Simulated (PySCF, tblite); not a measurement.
**C6H4FNO2: geometry, infrared bands, NMR shifts, spin-spin couplings and electronic excitations**

Wanted: the infrared bands, NMR shifts, spin-spin couplings and electronic excitations of C6H4FNO2 (`O=[N+]([O-])c1ccc(F)cc1`), by calculation.

Programs: tblite 0.8.0 and PySCF 2.14.0, with density-fitted response routines of our own. Each step states its level of theory. These are calculated values for one molecule in the gas phase, unless marked as measured. Atoms count from 0, in the outputs and in this text.

**What was measured.**

Viesser, Ducati, Tormena, Autschbach, PCCP 2018 (ESI) reports, for a solution: ¹³C shift of C6 in CDCl3 against TMS 166.46 ppm.

G. Saielli, R. Bini, A. Bagno, Computational 19F NMR. 2. Organic compounds, RSC Adv. 2014, ESI (exp. from Berger-Braun-Kalinowski 1994 and Everett 1995) reports: ¹⁹F shift of F7 against CFCl3 (phase not stated) -102.7 ppm.

How close the calculation comes is told below.

## Step 1: The molecule as given

14 atoms, charge 0, multiplicity 1; geometry from: force field or distance geometry start.

Bonds of the start (Å): O0–N1 1.25, N1–O2 1.41, N1–C3 1.42, C3–C4 1.40, C4–C5 1.40, C5–C6 1.39, C6–F7 1.35, C6–C8 1.37, C8–C9 1.37, C9–C3 1.37, C4–H10 1.09, C5–H11 1.08, C8–H12 1.10, C9–H13 1.10.

## Step 2: Relaxing the molecule with GFN2-xTB

The job: settings as JSON, then the geometry in Å.

```
{"job": {"kind": "relax", "xc": "GFN2-xTB", "basis": "xTB"}, "charge": 0, "multiplicity": 1}
O      2.813000     1.359600    -0.340800
N      2.272300     0.250000    -0.174700
O      3.095300    -0.889100    -0.062000
C      0.864600     0.084400    -0.070200
C      0.304200    -1.182900     0.140800
C     -1.090500    -1.285700     0.224400
C     -1.884100    -0.146400     0.122600
F     -3.223000    -0.259900     0.223100
C     -1.296100     1.074400    -0.065000
C      0.066800     1.196800    -0.156400
H      0.942300    -2.062700     0.208500
H     -1.493300    -2.275800     0.379800
H     -1.932300     1.970600    -0.135200
H      0.560100     2.166300    -0.316900
```

Command:

```
$ OMP_NUM_THREADS=1 python probes_run.py task.json out
```

The driver reads the jobs from task.json and runs them one after another.

The program printed:

```text
step      E/eV     max force
  0    -830.78810    6.735
  1    -831.69290    1.821
  2    -831.70811    2.573
  3    -831.74715    0.586
  4    -831.75572    0.362
  5    -831.76567    0.235
  6    -831.77257    0.184
  7    -831.77532    0.159
  8    -831.77698    0.105
  9    -831.77782    0.087
 10    -831.77832    0.057
 11    -831.77852    0.054
 12    -831.77864    0.039
 13    -831.77878    0.033
 14    -831.77888    0.025
 15    -831.77892    0.013
 16    -831.77893    0.010
 17    -831.77894    0.011
 18    -831.77895    0.010
 19    -831.77896    0.009
```

Along the way:

```tsv
step	energy from step 0 (eV)	largest force (eV/Å)
0	0.0000	6.7354
1	-0.9048	1.8210
2	-0.9200	2.5735
3	-0.9591	0.5862
4	-0.9676	0.3620
5	-0.9776	0.2354
6	-0.9845	0.1837
7	-0.9872	0.1587
8	-0.9889	0.1046
9	-0.9897	0.0871
10	-0.9902	0.0568
11	-0.9904	0.0539
12	-0.9905	0.0394
13	-0.9907	0.0327
14	-0.9908	0.0253
15	-0.9908	0.0130
16	-0.9908	0.0098
17	-0.9908	0.0114
18	-0.9909	0.0100
19	-0.9909	0.0087
```

Close pairs (by a distance rule), those that changed most:

```tsv
bond	before (Å)	after (Å)	change (Å)
N1–O2	1.410	1.211	-0.199
O0–N1	1.245	1.211	-0.034
C8–H12	1.101	1.078	-0.023
N1–C3	1.421	1.444	+0.023
C4–C5	1.401	1.380	-0.021
C9–H13	1.100	1.079	-0.020
C6–C8	1.368	1.387	+0.019
C3–C9	1.372	1.390	+0.019
```

The final coordinates are the input of the step that follows.

## Step 3: Infrared spectrum with GFN2-xTB

The job: settings as JSON, then the geometry in Å.

```
{"job": {"kind": "ir", "xc": "GFN2-xTB", "basis": "xTB"}, "charge": 0, "multiplicity": 1}
O      2.761332     1.311283    -0.334857
N      2.308127     0.201127    -0.163243
O      2.967658    -0.810444    -0.068988
C      0.873143     0.074608    -0.062902
C      0.311702    -1.182428     0.131999
C     -1.059988    -1.303025     0.228000
C     -1.838622    -0.159405     0.127377
F     -3.170070    -0.274363     0.220430
C     -1.288430     1.098967    -0.067080
C      0.083448     1.214553    -0.163443
H      0.957826    -2.043790     0.205484
H     -1.532779    -2.259880     0.378921
H     -1.932146     1.960525    -0.138788
H      0.558122     2.171799    -0.315077
```

The program printed:

```text
mode    cm-1     km/mol
  1      45.3      0.00
  2     106.0     10.44
  3     208.4      7.72
  4     295.6      0.30
  5     342.1      0.16
  6     375.7      0.00
  7     378.8      4.55
  8     465.1      0.25
  9     542.4      0.03
 10     605.1      0.17
 11     609.1     28.03
 12     644.0      5.91
 13     739.6     77.72
 14     782.1     10.25
 15     838.7     28.77
 16     867.8      0.24
 17     867.9     98.55
 18     918.3      0.06
 19     925.3      0.00
 20    1008.3      3.46
 21    1109.6      3.45
 22    1129.3     38.86
 23    1154.7     35.39
 24    1237.6      2.80
 25    1241.7    230.70
 26    1336.7    465.73
 27    1341.8      2.56
 28    1418.0      1.03
 29    1456.3     55.19
 30    1584.7     93.70
 31    1588.5      0.20
 32    1666.2    367.64
 33    3104.5      0.51
 34    3105.6      0.25
 35    3120.7      1.32
 36    3121.4      2.14
```

The strongest bands and the atoms that carry them (share of the mass-weighted mode):

```tsv
cm⁻¹	km/mol	atoms
740	77.7	N1 48 %, C3 17 %
868	98.5	C4 14 %, C9 14 %, N1 12 %, C5 11 %
1129	38.9	C3 41 %, H13 17 %, H10 17 %
1242	230.7	C6 39 %, F7 12 %, C3 11 %
1337	465.7	N1 46 %, O0 26 %, O2 26 %
1456	55.2	C6 20 %, C9 13 %, C4 13 %, C3 11 %
1585	93.7	C8 23 %, C5 22 %, C4 20 %, C9 19 %
1666	367.6	N1 65 %, O2 17 %, O0 17 %
```

## Step 4: Optimising the geometry at PBE0-D3(BJ)/def2-SVP

The job: settings as JSON, then the geometry in Å.

```
{"job": {"xc": "PBE0", "basis": "def2-SVP", "d3": "d3bj", "grid": 1, "shake": 0.01, "kind": "geom"}, "charge": 0, "multiplicity": 1}
O      2.781740     1.285730    -0.330680
N      2.302450     0.196600    -0.165400
O      2.947460    -0.812760    -0.077640
C      0.906370     0.076870    -0.066430
C      0.308890    -1.189110     0.121450
C     -1.063900    -1.298210     0.225610
C     -1.829040    -0.161400     0.127620
F     -3.154610    -0.268910     0.215380
C     -1.290260     1.104370    -0.047730
C      0.080750     1.212120    -0.153420
H      0.948960    -2.046710     0.214310
H     -1.526980    -2.258960     0.385620
H     -1.960430     1.970740    -0.148380
H      0.541440     2.174560    -0.308070
```

The program printed:

```text
step   0  E = -535.02547586  max force = 0.058449
step   1  E = -535.02998151  max force = 0.012963
step   2  E = -535.02985585  max force = 0.006136
step   3  E = -535.03016148  max force = 0.002050
step   4  E = -535.03018332  max force = 0.002118
step   5  E = -535.03019917  max force = 0.001248
step   6  E = -535.03020560  max force = 0.000366
optimisation converged
```

Wall time 81 s (1 thread of Arm Neoverse V1, shared host); peak memory 0.64 GiB.

Along the way: (the energy doesn't fall at every step)

```tsv
step	energy from step 0 (eV)	largest force component (eV/Å)
0	0.0000	3.0056
1	-0.1226	0.6666
2	-0.1192	0.3155
3	-0.1275	0.1054
4	-0.1281	0.1089
5	-0.1285	0.0642
6	-0.1287	0.0188
```

Distances of close pairs at the start and the end, largest changes first:

```tsv
bond	before (Å)	after (Å)	change (Å)
N1–C3	1.405	1.466	+0.061
C3–C4	1.412	1.392	-0.020
C5–C6	1.374	1.393	+0.019
C4–H10	1.074	1.090	+0.016
C3–C9	1.406	1.392	-0.014
C5–H11	1.078	1.091	+0.013
C9–H13	1.078	1.090	+0.012
N1–O2	1.201	1.211	+0.010
```

The final coordinates are the input of the step that follows.

```tsv
at the end point	value
point group (found at 0.08 Å tolerance)	C2v
rotational constants (GHz, main isotopes)	3.986, 0.807, 0.671
dipole moment (D)	3.16
```

## Step 5: Shielding tensors: PBE0/pcSseg-1

The job: settings as JSON, then the geometry in Å.

```
{"job": {"kind": "nmr", "xc": "PBE0", "basis": "pcSseg-1"}, "charge": 0, "multiplicity": 1}
O      2.838412     1.339481    -0.387083
N      2.382819     0.232778    -0.203052
O      3.034698    -0.780890    -0.086794
C      0.924924     0.110354    -0.109500
C      0.365604    -1.147010     0.101563
C     -1.015127    -1.261200     0.198634
C     -1.796498    -0.114388     0.082818
F     -3.113258    -0.224461     0.181836
C     -1.237819     1.143149    -0.132234
C      0.143133     1.255949    -0.230160
H      1.022369    -2.012768     0.186085
H     -1.499793    -2.224634     0.363821
H     -1.891109     2.012869    -0.217834
H      0.631725     2.216162    -0.395709
```

Method: GIAO PBE0/pcSseg-1 NMR shielding, non-relativistic, gas phase.

The program printed:

```text
coarse grid: 13320 points
cycle   1  E = -535.0129486353  dE =  2.296e+00  |g| = 1.211e+00  |ddm| = 3.957e+00
cycle   2  E = -534.4844845671  dE =  5.285e-01  |g| = 2.195e+00  |ddm| = 2.253e+00
cycle   3  E = -535.2692837349  dE = -7.848e-01  |g| = 1.367e-01  |ddm| = 1.507e+00
cycle   4  E = -535.2699324156  dE = -6.487e-04  |g| = 1.212e-01  |ddm| = 2.202e-01
cycle   5  E = -535.2735355978  dE = -3.603e-03  |g| = 2.509e-02  |ddm| = 1.250e-01
cycle   6  E = -535.2736922064  dE = -1.566e-04  |g| = 5.398e-03  |ddm| = 2.616e-02
cycle   7  E = -535.2736968138  dE = -4.607e-06  |g| = 3.116e-03  |ddm| = 5.622e-03
final grid: 133752 points
cycle   8  E = -535.3580857078  dE = -1.009e-05  |g| = 1.579e-02  |ddm| = 5.234e-02
cycle   9  E = -535.3579347941  dE =  1.509e-04  |g| = 3.279e-02  |ddm| = 3.613e-02
cycle  10  E = -535.3581250559  dE = -1.903e-04  |g| = 6.021e-03  |ddm| = 2.581e-02
cycle  11  E = -535.3581320813  dE = -7.025e-06  |g| = 7.715e-04  |ddm| = 4.954e-03
cycle  12  E = -535.3581321778  dE = -9.659e-08  |g| = 2.546e-04  |ddm| = 6.662e-04
cycle  13  E = -535.3581321918  dE = -1.393e-08  |g| = 8.288e-05  |ddm| = 3.015e-04
cycle  14  E = -535.3581321932  dE = -1.425e-09  |g| = 2.575e-05  |ddm| = 8.597e-05
cycle  15  E = -535.3581321933  dE = -1.432e-10  |g| = 6.044e-06  |ddm| = 2.648e-05
converged SCF energy = -535.3581321933

GIAO shielding tensors (ppm)
atom      isotropic    diamagn.    paramagn.     s11        s22        s33       span
  0 O     -280.105     397.651    -677.757   -626.191   -422.287    208.162    834.353
  1 N     -125.433     310.860    -436.293   -270.878   -159.647     54.226    325.105
  2 O     -280.340     397.750    -678.089   -626.891   -422.266    208.138    835.029
  3 C       36.567     255.998    -219.432    -39.531     38.577    110.653    150.184
  4 C       51.352     253.711    -202.359    -41.342     18.585    176.813    218.154
  5 C       63.684     256.986    -193.302    -19.228     44.004    166.275    185.504
  6 C       10.000     252.958    -242.958    -84.644     27.962     86.683    171.327
  7 F      274.619     476.027    -201.408    187.133    258.260    378.463    191.330
  8 C       63.747     257.035    -193.288    -19.072     43.956    166.357    185.429
  9 C       51.347     253.696    -202.350    -41.338     18.545    176.833    218.171
 10 H       22.684      29.875      -7.191     18.752     23.240     26.060      7.309
 11 H       24.024      29.298      -5.274     20.347     24.795     26.929      6.581
 12 H       24.021      29.193      -5.171     20.350     24.799     26.915      6.565
 13 H       22.684      29.812      -7.128     18.747     23.239     26.064      7.317
```

Run time: 24 s. Hardware: 1 thread of Arm Neoverse V1, shared host; peak memory 1.1 GiB.

Shifts follow as δ = σ(reference) − σ, with reference shieldings (ppm) from runs at the same level and on the same kind of geometry: ¹H TMS 31.27, ¹³C TMS 184.4, ¹⁹F CFCl3 177.2, ¹⁵N NH3 265.7, ¹⁷O H2O 334.6. The references are single molecules in the gas phase, so shifts against H2O, NH3 or PH3 are not on the usual liquid scales. Atoms listed in one row are averaged.

```tsv
atoms	environment	σ (ppm)	δ (ppm)	δ scaled to CDCl3	measured
C6	aromatic carbon bearing fluorine	10.0	174.4	168.8	166.5 [a]
C3	aromatic carbon bearing nitrogen	36.6	147.8	143.0	–
C4, C9	aromatic CH	51.3	133.1	128.7	–
C5, C8	aromatic CH	63.7	120.7	116.7	–
H10, H13	hydrogen on an aromatic CH	22.68	8.58	8.35	–
H11, H12	hydrogen on an aromatic CH	24.02	7.24	7.08	–
O0, O2	oxygen bonded to N	-280.2	614.8	–	–
N1	nitro nitrogen	-125.4	391.1	–	–
F7	aryl fluorine	274.6	-97.4	–	-102.7 [b]
```

The scaled column applies a straight-line fit of computed shieldings to shifts measured in CDCl3, and one for carbons that bear F (root-mean-square error 0.21 ppm for H, 2.0 ppm for C).

Measured values: [a] solution, CDCl3; Viesser, Ducati, Tormena, Autschbach, PCCP 2018 (ESI), against TMS; [b] G. Saielli, R. Bini, A. Bagno, Computational 19F NMR. 2. Organic compounds, RSC Adv. 2014, ESI (exp. from Berger-Braun-Kalinowski 1994 and Everett 1995), against CFCl3.

Charges from the same density, by scheme (e):

```tsv
atoms	Mulliken	IAO	Hirshfeld	ESP fit
O0, O2	-0.31	-0.39	-0.18	-0.42
N1	0.25	0.58	0.24	0.73
C3	0.05	0.01	0.01	0.02
C4, C9	0.00	-0.12	-0.03	-0.18
C5, C8	-0.15	-0.19	-0.06	-0.26
C6	0.36	0.32	0.11	0.38
F7	-0.26	-0.25	-0.06	-0.18
```

Mayer bond orders: O0–N1 1.58, N1–O2 1.58, N1–C3 0.77, C3–C4 1.39, C4–C5 1.42, C5–C6 1.41, C6–F7 0.92, C6–C8 1.41, C8–C9 1.42, C9–C3 1.39.

Ring of atoms C3, C4, C5, C6, C8, C9: NICS(0) -10.5, NICS(1) -11.2, NICS(1)zz -26.3 ppm.

## Step 6: Spin-spin couplings: B3LYP/pcJ-1

Same as in step 5 but for these lines:

```diff
@@ -1,2 +1,2 @@
-{"job": {"kind": "nmr", "xc": "PBE0", "basis": "pcSseg-1"}, "charge": 0, "multiplicity": 1}
+{"job": {"kind": "j", "xc": "B3LYP", "basis": "pcJ-1"}, "charge": 0, "multiplicity": 1}
 O      2.838412     1.339481    -0.387083
```

With the program's defaults for keys left out, this is: B3LYP/pcJ-1 indirect spin-spin coupling, non-relativistic, gas phase.

The program printed:

```text
coarse grid: 13320 points
cycle   1  E = -535.6130290674  dE =  2.183e+00  |g| = 1.289e+00  |ddm| = 3.933e+00
cycle   2  E = -534.9341996281  dE =  6.788e-01  |g| = 2.456e+00  |ddm| = 2.489e+00
cycle   3  E = -535.8909599420  dE = -9.568e-01  |g| = 1.662e-01  |ddm| = 1.667e+00
cycle   4  E = -535.8917009990  dE = -7.411e-04  |g| = 1.493e-01  |ddm| = 2.473e-01
cycle   5  E = -535.8970259364  dE = -5.325e-03  |g| = 3.611e-02  |ddm| = 1.439e-01
cycle   6  E = -535.8973495046  dE = -3.236e-04  |g| = 7.556e-03  |ddm| = 3.344e-02
cycle   7  E = -535.8973557658  dE = -6.261e-06  |g| = 5.522e-03  |ddm| = 8.274e-03
cycle   8  E = -535.8973608252  dE = -5.059e-06  |g| = 1.843e-03  |ddm| = 4.832e-03
final grid: 133752 points
cycle   9  E = -535.9977436097  dE = -2.078e-04  |g| = 8.965e-03  |ddm| = 3.695e-02
cycle  10  E = -535.9976990123  dE =  4.460e-05  |g| = 1.775e-02  |ddm| = 1.854e-02
cycle  11  E = -535.9977536279  dE = -5.462e-05  |g| = 4.474e-03  |ddm| = 1.448e-02
cycle  12  E = -535.9977570517  dE = -3.424e-06  |g| = 1.511e-03  |ddm| = 4.091e-03
cycle  13  E = -535.9977574117  dE = -3.600e-07  |g| = 4.660e-04  |ddm| = 1.233e-03
cycle  14  E = -535.9977574536  dE = -4.195e-08  |g| = 9.251e-05  |ddm| = 3.201e-04
cycle  15  E = -535.9977574552  dE = -1.578e-09  |g| = 2.599e-05  |ddm| = 8.551e-05
cycle  16  E = -535.9977574554  dE = -1.228e-10  |g| = 9.893e-06  |ddm| = 2.658e-05
converged SCF energy = -535.9977574554

Indirect spin-spin couplings (Hz)
  i      j    bonds     total        FC       PSO       DSO        SD
  0 O    7 F    6     -1.261    -0.209     0.418     0.115    -1.585
  0 O   10 H    4      0.419     0.197    -0.024     0.246         -
  0 O   11 H    5     -0.163    -0.124    -0.213     0.175         -
  1 N    7 F    5      0.520    -0.085     0.266     0.072     0.266
  1 N   10 H    3     -1.798    -1.929     0.212    -0.080         -
  1 N   11 H    4     -0.510    -0.505    -0.092     0.087         -
  1 N   12 H    4     -0.504    -0.499    -0.092     0.087         -
  1 N   13 H    3     -1.808    -1.940     0.212    -0.081         -
  2 O    7 F    6     -1.268    -0.210     0.415     0.115    -1.588
  2 O   12 H    5     -0.163    -0.124    -0.213     0.175         -
  2 O   13 H    4      0.421     0.198    -0.023     0.246         -
  3 C    7 F    4      5.758     1.410    -1.521    -0.231     6.100
  3 C   10 H    2     -3.761    -2.616    -1.059    -0.086         -
  3 C   11 H    3      9.367     9.451     0.295    -0.378         -
  3 C   12 H    3      9.336     9.419     0.295    -0.378         -
  3 C   13 H    2     -3.775    -2.628    -1.061    -0.085         -
  4 C    7 F    3      7.746     7.359     2.450    -0.322    -1.740
  4 C   10 H    1    179.377   178.604    -0.241     1.014         -
  4 C   11 H    2      0.789     2.020    -0.960    -0.271         -
  4 C   12 H    4     -1.010    -0.943     0.335    -0.402         -
  4 C   13 H    3      5.725     5.810     0.366    -0.451         -
  5 C    7 F    2     21.195    33.474   -16.676    -0.123     4.520
  5 C   10 H    2      0.873     2.005    -0.875    -0.257         -
  5 C   11 H    1    174.656   173.501     0.190     0.965         -
  5 C   12 H    3      4.785     4.813     0.459    -0.487         -
  5 C   13 H    4     -1.279    -1.230     0.345    -0.393         -
  6 C    7 F    1   -328.615  -309.802   -21.103     0.894     1.395
  6 C   10 H    3     11.453    11.537     0.274    -0.358         -
  6 C   11 H    2     -4.223    -3.122    -0.959    -0.142         -
  6 C   12 H    2     -4.192    -3.093    -0.956    -0.143         -
  6 C   13 H    3     11.490    11.575     0.273    -0.358         -
  7 F    8 C    2     20.816    33.133   -16.722    -0.124     4.530
  7 F    9 C    3      7.639     7.289     2.424    -0.322    -1.752
  7 F   10 H    4      4.504     4.455     1.500    -1.309    -0.142
  7 F   11 H    3      8.241    12.013    -2.898    -0.061    -0.813
  7 F   12 H    3      8.006    11.775    -2.892    -0.068    -0.809
  7 F   13 H    4      4.537     4.494     1.494    -1.310    -0.141
  8 C   10 H    4     -1.284    -1.235     0.345    -0.394         -
  8 C   11 H    3      4.775     4.803     0.459    -0.487         -
  8 C   12 H    1    174.834   173.681     0.190     0.964         -
  8 C   13 H    2      0.866     1.997    -0.875    -0.256         -
  9 C   10 H    3      5.714     5.800     0.366    -0.451         -
  9 C   11 H    4     -1.000    -0.933     0.335    -0.402         -
  9 C   12 H    2      0.797     2.028    -0.960    -0.271         -
  9 C   13 H    1    179.227   178.453    -0.239     1.014         -
 10 H   11 H    3     10.256    10.430     0.080    -0.254         -
 10 H   12 H    5      0.289     0.406     1.642    -1.760         -
 10 H   13 H    4      2.562     2.686     1.730    -1.854         -
 11 H   12 H    4      2.568     2.693     1.810    -1.935         -
 11 H   13 H    5      0.287     0.404     1.643    -1.760         -
 12 H   13 H    3     10.256    10.430     0.080    -0.254         -
```

Run time: 58 s. Hardware: 1 thread of Arm Neoverse V1, shared host; peak memory 1.3 GiB.

A choice of the couplings up to four bonds, sorted by the number of bonds, with means over like pairs; isotopes 13C, 19F, 1H, 15N, 17O:

```tsv
pair	bonds	J (Hz)	Fermi contact (Hz)	dihedral (°)
C6–F7	1	-328.6	-309.8	–
C4–H10	1	179.3	178.5	–
C5–H11	1	174.7	173.6	–
C5–F7	2	21.0	33.3	–
C6–H11	2	-4.2	-3.1	–
C3–H10	2	-3.8	-2.6	–
C6–H10	3	11.5	11.6	180
H10–H11	3	10.3	10.4	0
C3–H11	3	9.4	9.4	-180
F7–H11	3	8.1	11.9	0
C4–F7	3	7.7	7.3	-180
C4–H13	3	5.7	5.8	-180
C5–H12	3	4.8	4.8	180
N1–H10	3	-1.8	-1.9	0
C3–F7	4	5.8	1.4	–
F7–H10	4	4.5	4.5	–
H11–H12	4	2.6	2.7	–
H10–H13	4	2.6	2.7	–
C5–H13	4	-1.3	-1.2	–
C4–H12	4	-1.0	-0.9	–
```

The spin-dipole term was solved for some atoms only; pairs without it lack that part.

The response was solved for the nuclei of F, H alone, so couplings that need other nuclei can be missing.

Quadrupole couplings from the field gradients of the same density:

```tsv
atom	isotope	eQq/h (MHz)	η
O2	17O	13.9	0.57
O0	17O	13.9	0.57
N1	14N	-1.141	0.40
```

Shifts (PBE0/pcSseg-1, unscaled) and these couplings together give the proton spectrum at 500 MHz below.

¹H NMR δ 8.58 (dd, J = 10.3, 4.5 Hz, 2H), 7.24 (dd, J = 10.3, 8.1 Hz, 2H). The letters are first-order; like nuclei with unlike couplings give more lines.

[end of part 1 of 2]
